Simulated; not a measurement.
# A point defect in AlGaAs2: Al interstitial

Aim: make an Al interstitial in a supercell of 28 atoms of AlGaAs2, relax it, and find its formation energy, moment and surroundings.

Method: DFT PBE, scalar-relativistic, plane waves, PAW.

1 further run of the same task is left out (set aside as unsound or not needed).

### 1 The structure to begin with

It takes space group R3m (No. 160, trigonal). The conventional cell has a = 4.057 Å, b = 4.057 Å, c = 19.872 Å, α = 90.00°, β = 90.00°, γ = 120.00°. Around Al (site symmetry 3m) lie 4 As at 2.48 Å. Ga (site symmetry 3m) has 4 As at 2.49 Å as nearest neighbours. Around As (site symmetry 3m) lie 1 Al at 2.48 Å and 3 Ga at 2.49 Å. As (site symmetry 3m) has 3 Al at 2.48 Å and 1 Ga at 2.49 Å as nearest neighbours.

Structure file:

```xyz
4
Lattice="2.0286 1.1712 6.6239 -2.0286 1.1712 6.6239 0.0000 -2.3424 6.6239" Properties=species:S:1:pos:R:3 pbc="T T T"
Al    0.0000    0.0000   19.8665
Ga    0.0000    0.0000    9.9392
As    0.0000    0.0000    2.4768
As    0.0000    0.0000   12.4290
```

It goes back to an entry of the Materials Project, which need not be the stable form.

It is the result of an earlier relaxation at this level (volume 23.61 Å³/atom; gap on the mesh: 0.68 eV).

### 2 The gap over the whole zone of the host

Contents of input.yaml:

```yaml
crystal:
  lattice:
    - [2.02859086, 1.1712074791, 6.6239081406]
    - [-2.02859086, 1.1712074791, 6.6239081406]
    - [0.0, -2.3424149582, 6.6239081406]
  atoms:
    - { symbol: Al, position: [0.9997345872, 0.9997345872, 0.9997345872] }
    - { symbol: Ga, position: [0.5001661657, 0.5001661657, 0.5001661657] }
    - { symbol: As, position: [0.124638629, 0.124638629, 0.124638629] }
    - { symbol: As, position: [0.6254616181, 0.6254616181, 0.6254616181] }
basis:
  ecutwfc: 420
  xc_grid: 2
kpoints:
  mp_grid: { grid: [12, 12, 12] }
  band_path: { path: [VBM, CBM], npoints: 2 }
hamiltonian:
  xc: pbe
scf:
  occupations: { method: gaussian, width: 0.01 }
output:
  forces: true
  stress: true
  eigenvalues: true
```

On the command line:

```bash
$ dft run input.yaml --threads 4 --pin off --max-ram 10240MiB --backend cpu --events-out ev --progress --plain --runs-dir out
```

Output, cut to the lines that bear on the results:

```text
Warning: RAYON_NUM_THREADS=4 ignored (pool sized by the plan → 4); use --threads N
[...]
Pseudopotentials: kind: paw
Pseudopotential: Al, paw, valence charge 3, recommended cutoff 420 eV (normal), Al.paw
Pseudopotential: Ga, paw, valence charge 13, recommended cutoff 420 eV (normal), Ga.paw
Pseudopotential: As, paw, valence charge 15, recommended cutoff 420 eV (normal), As.paw
Functional definition: PBE
[...]
Crystal: 4 atoms, lattice volume = 94.426 Å³
Basis set: ecut = 420 eV, 1853 PW (Γ), FFT grids on a1−a3, a2−a3, a3, exchange–correlation on 60×60×96 points (8 copies of the dense FFT grid, shifted against one another)
Bands: 28, of which v1, the nominal top of the filled ones, is band 23 counted from 1 (22 counted from 0)
[...]
NSCF: frozen V_eff on 6 k-points
NSCF: frozen V_eff on 4 k-points
NSCF: frozen V_eff on 3 k-points
NSCF: frozen V_eff on 3 k-points
NSCF: frozen V_eff on 3 k-points
NSCF: frozen V_eff on 3 k-points
SCF converged after 7 iterations
Free energy (F): -14034.465566 eV
[...]
E sigma→0 (E₀):  -14034.465566 eV
Fermi energy:    7.116992 eV
[...]
--- Forces (eV/Å), atoms counted from 1 ---
  atom   1  Al    -0.00000000    -0.00000000     0.00011938
  atom   2  Ga     0.00000000    -0.00000000    -0.00171777
  atom   3  As     0.00000000     0.00000000     0.00225880
  atom   4  As     0.00000000    -0.00000000    -0.00067050
[...]
--- Stress (GPa, compression-positive) ---
        0.005539       0.000000      -0.000000
        0.000000       0.005539      -0.000000
       -0.000000      -0.000000      -0.000977
  P = ⅓ Tr σ = 0.0034 GPa (0.034 kbar)
--- Band table (eV; the first three rows and the last of 189) ---
[...]
```

Run time: 16 s. Hardware: 4 threads of Arm Neoverse V2, shared host; peak memory 0.66 GiB.

bands.tsv puts the valence top at k = (0.000, 0.000, 0.000) and the conduction bottom at (0.000, 0.000, 0.000) (fractions of the reciprocal vectors), 0.683 eV apart.

### 3 Screening of the host, by linear response

Edit input.yaml of step 2 so:

```diff
@@ -12,6 +12,4 @@
   ecutwfc: 420
-  xc_grid: 2
 kpoints:
   mp_grid: { grid: [12, 12, 12] }
-  band_path: { path: [VBM, CBM], npoints: 2 }
 hamiltonian:
@@ -19,6 +17,7 @@
 scf:
-  occupations: { method: gaussian, width: 0.01 }
-output:
-  forces: true
-  stress: true
-  eigenvalues: true
+  occupations: { method: fixed }
+output: {}
+phonons:
+  method: dfpt
+  dielectric: true
+  rigid_motions: translations
```

On the command line:

```bash
$ dft run input.yaml --threads 4 --pin off --max-ram 10240MiB --backend cpu --events-out ev --progress --plain --runs-dir out
```

Output:

```text
Warning: RAYON_NUM_THREADS=4 ignored (pool sized by the plan → 4); use --threads N
Engine: dft, aarch64-unknown-linux-gnu
[... 5 set-up lines as earlier in the session ...]
  parameter kappa = 0.804
  parameter beta = 0.06672455060314922
  exchange = pbe_x(kappa = kappa, mu = beta*pi^2/3)
  correlation = pbe_c(beta = beta)
Crystal: 4 atoms, lattice volume = 94.426 Å³
Basis set: ecut = 420 eV, 1853 PW (Γ), exchange–correlation on 96×96×96 points (8 copies of the dense FFT grid, shifted against one another)
Bands: 28, of which v1, the nominal top of the filled ones, is band 23 counted from 1 (22 counted from 0)
Symmetry: 6 space group operations
k-points: 476 of 1728 (irreducible under 2 space group operations, time reversal used)
Non-local potential: Al, projectors of the file, l = 0: 2, l = 1: 2, l = 2: 1
Non-local potential: Ga, projectors of the file, l = 0: 2, l = 1: 2, l = 2: 3, l = 3: 1
Non-local potential: As, projectors of the file, l = 0: 2, l = 1: 2, l = 2: 3, l = 3: 1
PAW form: soft (Blöchl's): semilocal exchange-correlation on the pseudo side does not see the compensation charge
PAW one-centre angular grid: Al, 110 points (default); XC on 64 Gauss nodes
PAW one-centre angular grid: Ga, 590 points (default); XC on 64 Gauss nodes
PAW one-centre angular grid: As, 590 points (default); XC on 64 Gauss nodes
Initial density: superposition of atomic densities (neutral atoms: chi_scale 0, normalization atom), corrected by the library's trained network
Initial wavefunctions: pseudopotential atomic-orbital guess
Functional: x = pbe(κ = 0.804, μ = 0.2195149727645171), c = pbe(β = 0.06672455060314922)
SCF iter   1: F=—  HF=-14034.467980 eV  |F-HF|=—  |Δ(HF+E_count)|=         —  Δρ=1.80e-3  dr2=6.14e-3  ethr=1.77e-3  ⟨swp⟩=5.0  Hψ=48692  notcnv=0  defer=1364
preconditioner: auto → Resta (q_TF=auto, 2.420 Å⁻¹)  ε∞=3.5  [insulator: Δε(μ)=0.664 eV  Ē_g=12.415 eV  n_scr=28 (ndim 8)  ℏωp=19.5 eV  f_vac=0.046  ε∞_Penn≈3.5]
SCF iter   2: F=—  HF=-14034.465740 eV  |F-HF|=—  |Δ(HF+E_count)|=   2.24e-3  Δρ=9.62e-4  dr2=1.51e-3  ethr=1.34e-5  ⟨swp⟩=2.0  Hψ=24276  notcnv=0  defer=1428
SCF iter   3: F=—  HF=-14034.465676 eV  |F-HF|=—  |Δ(HF+E_count)|=   6.41e-5  Δρ=5.58e-4  dr2=2.78e-4  ethr=3.29e-6  ⟨swp⟩=2.0  Hψ=19992  notcnv=0  defer=1428
SCF iter   4: F=—  HF=-14034.465524 eV  |F-HF|=—  |Δ(HF+E_count)|=   1.51e-4  Δρ=1.89e-4  dr2=4.79e-5  ethr=6.03e-7  ⟨swp⟩=2.0  Hψ=19822  notcnv=0  defer=1376
SCF iter   5: F=—  HF=-14034.465559 eV  |F-HF|=—  |Δ(HF+E_count)|=   3.45e-5  Δρ=6.45e-5  dr2=3.69e-6  ethr=1.04e-7  ⟨swp⟩=2.0  Hψ=23800  notcnv=0  defer=515
SCF iter   6: F=—  HF=-14034.465566 eV  |F-HF|=—  |Δ(HF+E_count)|=   7.04e-6  Δρ=2.04e-5  dr2=5.05e-7  ethr=8.03e-9  ⟨swp⟩=2.0  Hψ=23803  notcnv=0  defer=488
SCF iter   7: F=—  HF=-14034.465565 eV  |F-HF|=—  |Δ(HF+E_count)|=   4.38e-7  Δρ=8.02e-6  dr2=4.50e-8  ethr=1.10e-9  ⟨swp⟩=2.0  Hψ=23801  notcnv=0  defer=488
SCF iter   8: F=—  HF=-14034.465566 eV  |F-HF|=—  |Δ(HF+E_count)|=   1.71e-7  Δρ=1.00e-6  dr2=1.04e-9  ethr=9.79e-11  ⟨swp⟩=2.9  Hψ=22062  notcnv=0  defer=488
SCF iter   9: F=—  HF=-14034.465566 eV  |F-HF|=—  |Δ(HF+E_count)|=   1.30e-9  Δρ=4.81e-7  dr2=2.01e-10  ethr=2.25e-12  ⟨swp⟩=2.0  Hψ=23800  notcnv=0  defer=488
SCF iter  10: F=-14034.465566 eV  HF=-14034.465566 eV  |F-HF|=6.37e-11  |Δ(HF+E_count)|=  4.73e-10  Δρ=1.42e-7  dr2=1.94e-11  ethr=1.00e-12  ⟨swp⟩=11.4  Hψ=78098  notcnv=0
SCF 1 converged in 10 iterations: F = -14034.465566 eV  dr2 = 1.94e-11
NSCF: frozen V_eff on 5 k-points
DFPT response loops at Γ: preconditioner auto → Resta (q_TF=auto, 2.420 Å⁻¹)  ε∞=9.4 (no band partly filled); β = 1.00, the filter's whole step (`scf.mixing.beta` (0.50) is not read by the response loops at its default; to damp them type it under 1.00, their step now; it binds the ground state too); Broyden in place of MSR1
Step cancelled. What follows is not a result of the run: it is the report of the last solve that finished, which converged after 10 SCF iterations.
Free energy (F): -14034.465566 eV
Harris-Foulkes:  -14034.465566 eV  (|F-HF|=6.37e-11)
Internal energy: -14034.465566 eV  (E = F + TS)
E sigma→0 (E₀):  -14034.465566 eV
Fermi energy:    6.775238 eV
--- Per-component energies (eV) ---
  E_band       = -605.895884
  E_kinetic    = 343.926051
  E_local      = -6463.447355  (includes V_loc(G=0)·N_el)
  E_nonlocal   = -905.662842
  E_hartree    = 3308.132161
  E_xc         = -266.414641
  E_vxc        = -244.392059  (∫ρ·V_xc dr)
  E_paw        = -6127.627303  (= ΣΔE_a)
  E_vpaw       = 47.416144  (= ΣTr[D̂ρ^β])
  E_aug_tail   = -0.000104  (compensation charges beyond the density's cutoff)
  E_ewald      = -3923.371533
  E_smearing   = -0.000000  (= −TS)
  E_closure    = -0.000000  (closes the sum)
  Σ components = -14034.465566   (vs F -14034.465566, Δ=0.00e0)
--- Band table (eV; the first three rows and the last of 476) ---
  k-point 0: bands = ["-28.0432", "-28.0432", "-28.0202", "-28.0198", "-28.0198", "-27.9127", "-27.9012", "-27.9012", "-27.8837", "-27.8837", "-7.7817", "-7.7401", "-7.7401", "-7.6826", "-7.6826", "-5.2771", "-3.7827", "0.8642", "5.8071", "5.8071", "6.7443", "6.7752", "6.7752", "7.4585", "8.5229", "10.7409", "10.7413", "10.7413"]
  k-point 1: bands = ["-28.0432", "-28.0432", "-28.0201", "-28.0198", "-28.0198", "-27.9126", "-27.9013", "-27.9012", "-27.8837", "-27.8836", "-7.7820", "-7.7418", "-7.7385", "-7.6834", "-7.6824", "-5.2116", "-3.7419", "0.9106", "5.2555", "5.7235", "5.8746", "6.6133", "6.6428", "8.2567", "9.0278", "10.6040", "10.9787", "10.9789"]
  k-point 2: bands = ["-28.0432", "-28.0429", "-28.0200", "-28.0198", "-28.0198", "-27.9125", "-27.9013", "-27.9012", "-27.8837", "-27.8834", "-7.7841", "-7.7448", "-7.7342", "-7.6855", "-7.6819", "-5.0196", "-3.6288", "1.0283", "4.3011", "4.7061", "5.5193", "6.2369", "6.3134", "9.0233", "9.6513", "10.3820", "11.3413", "11.5547"]
  k-point 475: bands = ["-28.0432", "-28.0432", "-28.0202", "-28.0198", "-28.0198", "-27.9127", "-27.9012", "-27.9012", "-27.8837", "-27.8837", "-7.7828", "-7.7401", "-7.7401", "-7.6825", "-7.6825", "-4.8042", "-4.5386", "2.7766", "3.4028", "6.0681", "6.0681", "6.3574", "6.3574", "8.2959", "8.9874", "11.3768", "11.3768", "11.5395"]
End of that report.
Error: SIGTERM received: cancelled by the caller after 636 completed visits to k-points in the stopped stage of the field's basis
The harmonic force constants that this run solved are whole in <dir>
```

Wall time 10 min (4 threads of Arm Neoverse V2, shared host).

Time ran out before the run ended; nothing from it is used below.

[end of part 1 of 3]
